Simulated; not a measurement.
# Al3GaN4: the cost of one run

Program: an electronic-structure code. Level of theory: DFT PBE, scalar-relativistic, plane waves, PAW. These are calculated values, not measurements.

### Step 1. Starting point

Symmetry: P-43m, No. 215, cubic system. Conventional cell: a = 4.401 Å, b = 4.401 Å, c = 4.401 Å, α = 90.00°, β = 90.00°, γ = 90.00°. Around Al (site symmetry -42m) lie 4 N at 1.89 Å. Around Ga (site symmetry -43m) lie 4 N at 1.95 Å. N (site symmetry 3m) has 3 Al at 1.89 Å and 1 Ga at 1.95 Å in its first shell of neighbours.

Structure file:

```cif
data_structure
_symmetry_space_group_name_H-M 'P-43m'
_symmetry_Int_Tables_number 215
_cell_length_a 4.4014
_cell_length_b 4.4014
_cell_length_c 4.4014
_cell_angle_alpha 90.000
_cell_angle_beta 90.000
_cell_angle_gamma 90.000
_cell_volume 85.27
loop_
_atom_site_label
_atom_site_type_symbol
_atom_site_symmetry_multiplicity
_atom_site_Wyckoff_symbol
_atom_site_fract_x
_atom_site_fract_y
_atom_site_fract_z
_atom_site_occupancy
Al1 Al 3 c 0.00000 0.50000 0.50000 1
Ga1 Ga 1 a 0.00000 0.00000 0.00000 1
N1 N 4 e 0.74416 0.25584 0.25584 1
```

The runs take a perfect supercell of 64 atoms; the defect goes to fractional position (0.250, 0.250, 0.000).

### Step 2. The perfect supercell

Input file input.yaml:

```yaml
crystal:
  lattice:
    - [8.802877, 0.0, 0.0]
    - [0.0, 8.802877, 0.0]
    - [0.0, 0.0, 8.802877]
  atoms:
    - { symbol: Al, position: [0.25, 0.25, 0.0] }
    - { symbol: Al, position: [0.25, 0.25, 0.5] }
    - { symbol: Al, position: [0.25, 0.75, 0.0] }
    - { symbol: Al, position: [0.25, 0.75, 0.5] }
    - { symbol: Al, position: [0.75, 0.25, 0.0] }
    - { symbol: Al, position: [0.75, 0.25, 0.5] }
    - { symbol: Al, position: [0.75, 0.75, 0.0] }
    - { symbol: Al, position: [0.75, 0.75, 0.5] }
    - { symbol: Al, position: [0.25, 0.0, 0.25] }
    - { symbol: Al, position: [0.25, 0.0, 0.75] }
    - { symbol: Al, position: [0.25, 0.5, 0.25] }
    - { symbol: Al, position: [0.25, 0.5, 0.75] }
    - { symbol: Al, position: [0.75, 0.0, 0.25] }
    - { symbol: Al, position: [0.75, 0.0, 0.75] }
    - { symbol: Al, position: [0.75, 0.5, 0.25] }
    - { symbol: Al, position: [0.75, 0.5, 0.75] }
    - { symbol: Al, position: [0.0, 0.25, 0.25] }
    - { symbol: Al, position: [0.0, 0.25, 0.75] }
    - { symbol: Al, position: [0.0, 0.75, 0.25] }
    - { symbol: Al, position: [0.0, 0.75, 0.75] }
    - { symbol: Al, position: [0.5, 0.25, 0.25] }
    - { symbol: Al, position: [0.5, 0.25, 0.75] }
    - { symbol: Al, position: [0.5, 0.75, 0.25] }
    - { symbol: Al, position: [0.5, 0.75, 0.75] }
    - { symbol: Ga, position: [0.0, 0.0, 0.0] }
    - { symbol: Ga, position: [0.0, 0.0, 0.5] }
    - { symbol: Ga, position: [0.0, 0.5, 0.0] }
    - { symbol: Ga, position: [0.0, 0.5, 0.5] }
    - { symbol: Ga, position: [0.5, 0.0, 0.0] }
    - { symbol: Ga, position: [0.5, 0.0, 0.5] }
    - { symbol: Ga, position: [0.5, 0.5, 0.0] }
    - { symbol: Ga, position: [0.5, 0.5, 0.5] }
    - { symbol: "N", position: [0.372082, 0.372082, 0.127918] }
    - { symbol: "N", position: [0.372082, 0.372082, 0.627918] }
    - { symbol: "N", position: [0.372082, 0.872082, 0.127918] }
    - { symbol: "N", position: [0.372082, 0.872082, 0.627918] }
    - { symbol: "N", position: [0.872082, 0.372082, 0.127918] }
    - { symbol: "N", position: [0.872082, 0.372082, 0.627918] }
    - { symbol: "N", position: [0.872082, 0.872082, 0.127918] }
    - { symbol: "N", position: [0.872082, 0.872082, 0.627918] }
    - { symbol: "N", position: [0.372082, 0.127918, 0.372082] }
    - { symbol: "N", position: [0.372082, 0.127918, 0.872082] }
    - { symbol: "N", position: [0.372082, 0.627918, 0.372082] }
    - { symbol: "N", position: [0.372082, 0.627918, 0.872082] }
    - { symbol: "N", position: [0.872082, 0.127918, 0.372082] }
    - { symbol: "N", position: [0.872082, 0.127918, 0.872082] }
    - { symbol: "N", position: [0.872082, 0.627918, 0.372082] }
    - { symbol: "N", position: [0.872082, 0.627918, 0.872082] }
    - { symbol: "N", position: [0.127918, 0.372082, 0.372082] }
    - { symbol: "N", position: [0.127918, 0.372082, 0.872082] }
    - { symbol: "N", position: [0.127918, 0.872082, 0.372082] }
    - { symbol: "N", position: [0.127918, 0.872082, 0.872082] }
    - { symbol: "N", position: [0.627918, 0.372082, 0.372082] }
    - { symbol: "N", position: [0.627918, 0.372082, 0.872082] }
    - { symbol: "N", position: [0.627918, 0.872082, 0.372082] }
    - { symbol: "N", position: [0.627918, 0.872082, 0.872082] }
    - { symbol: "N", position: [0.127918, 0.127918, 0.127918] }
    - { symbol: "N", position: [0.127918, 0.127918, 0.627918] }
    - { symbol: "N", position: [0.127918, 0.627918, 0.127918] }
    - { symbol: "N", position: [0.127918, 0.627918, 0.627918] }
    - { symbol: "N", position: [0.627918, 0.127918, 0.127918] }
    - { symbol: "N", position: [0.627918, 0.127918, 0.627918] }
    - { symbol: "N", position: [0.627918, 0.627918, 0.127918] }
    - { symbol: "N", position: [0.627918, 0.627918, 0.627918] }
basis:
  ecutwfc: 420
  fft_grid_basis: typed
kpoints:
  mp_grid: { grid: [2, 2, 2] }
hamiltonian:
  xc: pbe
  pseudopotentials: { kind: paw }
scf:
  occupations: { method: gaussian, width: 0.05 }
output:
  forces: true
  stress: false
  eigenvalues: true
  bader: false
  write_density: true
  volumetric_format: npy
```

Run with:

```console
$ dft run input.yaml --threads 8 --pin off --max-ram 16384MiB --backend cpu --events-out ev --progress --plain --runs-dir out
```

**Question.** How long does this run take on 8 threads of Arm Neoverse V2, shared host, and how much memory does it need?

About 4.7 s, with a peak of 3.1 GiB.
